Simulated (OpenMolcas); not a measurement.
# Au⁵⁺ among point charges: CASSCF and CASPT2 levels and susceptibility

How does a field of 6 point charges split the states of Au⁵⁺, and what χT follows?

Program: OpenMolcas 26.06. Level of theory: state-averaged CASSCF and CASPT2, spin-orbit coupling by RASSI with atomic mean-field integrals. These are calculated values, not measurements, unless marked.

## (1) What is computed

| Property | Result |
| --- | --- |
| Species | Au⁵⁺ (gold, Z = 79, 74 electrons) |
| Basis | ANO-RCC-VDZP [7s6p4d2f], 59 functions |
| Scalar Hamiltonian | DKH2, point nucleus |
| Inactive shells | 1s 2s 2p 3s 3p 3d 4s 4p 4d 4f 5s 5p |
| Active space | 6 electrons in 5 orbitals (5d) |
| Some configurations of this space | 5d6 |
| Orbitals | optimised for each spin and parity, averaged over all roots |

The outer shells:

5d6
```
5d [↑↓][↑ ][↑ ][↑ ][↑ ]
```

The ion sits among 6 point charges of -1.5 e arranged as an octahedron (Oh), 1.95 Å from the ion.

The work runs as a chain of OpenMolcas steps in one folder; each step below is one input file. Labels, J, g values, rates, χT and fits are worked out afterwards by a script from the matrices that RASSI stores. The input lists half of the charges; inversion (Group=XYZ) makes the rest.

## (2) Basis and integrals

a.inp

```
&GATEWAY
Coord
1

Au 0.0 0.0 0.0
Basis=ANO-RCC-VDZP
Group=XYZ
NoMove
AngMom=0.0 0.0 0.0
AMFI
XField
3 Angstrom 0
1.950000 0.000000 0.000000 -1.500000
0.000000 1.950000 0.000000 -1.500000
0.000000 0.000000 1.950000 -1.500000
&SEWARD
```

Run with:

```bash
OMP_NUM_THREADS=1 MOLCAS_MEM=1689 MOLCAS_PROJECT=a pymolcas a.inp > a.log
```

Standard output:

```text
Basis set label: AU.ANO-RCC...7S6P4D2F.

      Electronic valence basis set:
      ------------------
      Associated Effective Charge  79.000000 au
      Associated Actual Charge     79.000000 au
      Nuclear Model: Point charge

      Shell  nPrim  nBasis  Cartesian Spherical Contaminant
         s      24       7        X
         p      21       6        X
         d      15       4                 X
         f      11       2                 X
                  Relativistic Douglas-Kroll-Hess integrals:
                    - DKH order of Hamiltonian: 2
                    - DKH order of Properties : 0
                  Atomic mean-field integrals
```

## (3) CASSCF: quintets of even parity, 5 roots

a.inp

```
&RASSCF
FileOrb=start.orb
Symmetry=1
Spin=5
nActEl=6 0 0
Inactive=15 19
Ras2=5 0
CIRoot=5 5 1
SDav=5
CIMx=300
Iter=120 100
PrWF=0.3
OrbListing=Nothing
MaxOrb=0
>>> COPY $Project.JobIph JOB001
```

Run with:

```bash
OMP_NUM_THREADS=1 MOLCAS_MEM=1689 MOLCAS_PROJECT=a pymolcas a.inp > a.log
```

start.orb holds the contracted functions of the basis, ordered by shell, or the orbitals of the step before.

Standard output, shortened:

```text
[...]
      Number of active orbitals                  5
[...]
      Spin quantum number                      2.0
[...]
      Active orbitals                            5   0
[...]
      Number of CSFs                             5
      Number of root(s) required                 5
[...]
      Convergence after  7 iterations
[...]
      Natural orbitals and occupation numbers for root  1
      sym 1:   2.000000   1.000000   1.000000   1.000000   1.000000
      Natural orbitals and occupation numbers for root  2
      sym 1:   1.000000   1.000000   1.000000   2.000000   1.000000
      Natural orbitals and occupation numbers for root  3
      sym 1:   1.000000   2.000000   1.000000   1.000000   1.000000
::    RASSCF root number  1 Total energy: -18999.88397207
::    RASSCF root number  2 Total energy: -18999.88397207
::    RASSCF root number  3 Total energy: -18999.88397207
::    RASSCF root number  4 Total energy: -18999.85699143
::    RASSCF root number  5 Total energy: -18999.85699143
```

## (4) CASSCF: triplets of even parity, 45 roots

a.inp

```
&RASSCF
FileOrb=start.orb
Symmetry=1
Spin=3
nActEl=6 0 0
Inactive=15 19
Ras2=5 0
CIRoot=45 45 1
SDav=45
CIMx=300
Iter=120 100
PrWF=0.3
OrbListing=Nothing
MaxOrb=0
>>> COPY $Project.JobIph JOB002
```

Run with:

```bash
OMP_NUM_THREADS=1 MOLCAS_MEM=1689 MOLCAS_PROJECT=a pymolcas a.inp > a.log
```

Standard output, shortened:

```text
[...]
      Number of active orbitals                  5
[...]
      Spin quantum number                      1.0
[...]
      Active orbitals                            5   0
[...]
      Number of CSFs                            45
      Number of root(s) required                45
[...]
      Convergence after  7 iterations
[...]
      Natural orbitals and occupation numbers for root  1
      sym 1:   1.891155   1.060999   0.114044   1.891387   1.042414
      Natural orbitals and occupation numbers for root  2
      sym 1:   1.191042   1.895241   0.889690   1.761112   0.262915
      Natural orbitals and occupation numbers for root  3
      sym 1:   1.761300   1.895234   0.889899   1.190853   0.262713
::    RASSCF root number  1 Total energy: -18999.80473925
::    RASSCF root number  2 Total energy: -18999.80473925
::    RASSCF root number  3 Total energy: -18999.80473925
[...]
::    RASSCF root number 27 Total energy: -18999.74071716
::    RASSCF root number 28 Total energy: -18999.73181828
::    RASSCF root number 29 Total energy: -18999.73181828
::    RASSCF root number 30 Total energy: -18999.73181828
```

## (5) Reference wave functions, singlets of even parity, 50 roots

a.inp

```
&RASSCF
FileOrb=start.orb
Symmetry=1
Spin=1
nActEl=6 0 0
Inactive=15 19
Ras2=5 0
CIRoot=50 50 1
SDav=50
CIMx=300
Iter=120 100
PrWF=0.3
OrbListing=Nothing
MaxOrb=0
>>> COPY $Project.JobIph JOB003
```

Standard output, shortened:

```text
[...]
      Number of active orbitals                  5
[...]
      Spin quantum number                      0.0
[...]
      Active orbitals                            5   0
[...]
      Number of CSFs                            50
      Number of root(s) required                50
[...]
      Convergence after  6 iterations
[...]
      Natural orbitals and occupation numbers for root  1
      sym 1:   1.929080   1.929080   0.106380   1.929080   0.106380
      Natural orbitals and occupation numbers for root  2
      sym 1:   1.613116   1.944716   0.420736   1.343911   0.677521
      Natural orbitals and occupation numbers for root  3
      sym 1:   1.947086   1.179299   0.265408   1.775154   0.833053
::    RASSCF root number  1 Total energy: -18999.77985205
::    RASSCF root number  2 Total energy: -18999.76117141
::    RASSCF root number  3 Total energy: -18999.76117141
[...]
::    RASSCF root number 27 Total energy: -18999.67372914
::    RASSCF root number 28 Total energy: -18999.67372914
::    RASSCF root number 29 Total energy: -18999.66674685
::    RASSCF root number 30 Total energy: -18999.65941279
```

(Continued in part 2 of 2.)

Of two timed runs behind this, the shorter took 6.1 s of wall time and the longer 20 s, on one thread of Arm Neoverse V2. The hosts were shared, so the times are rough.
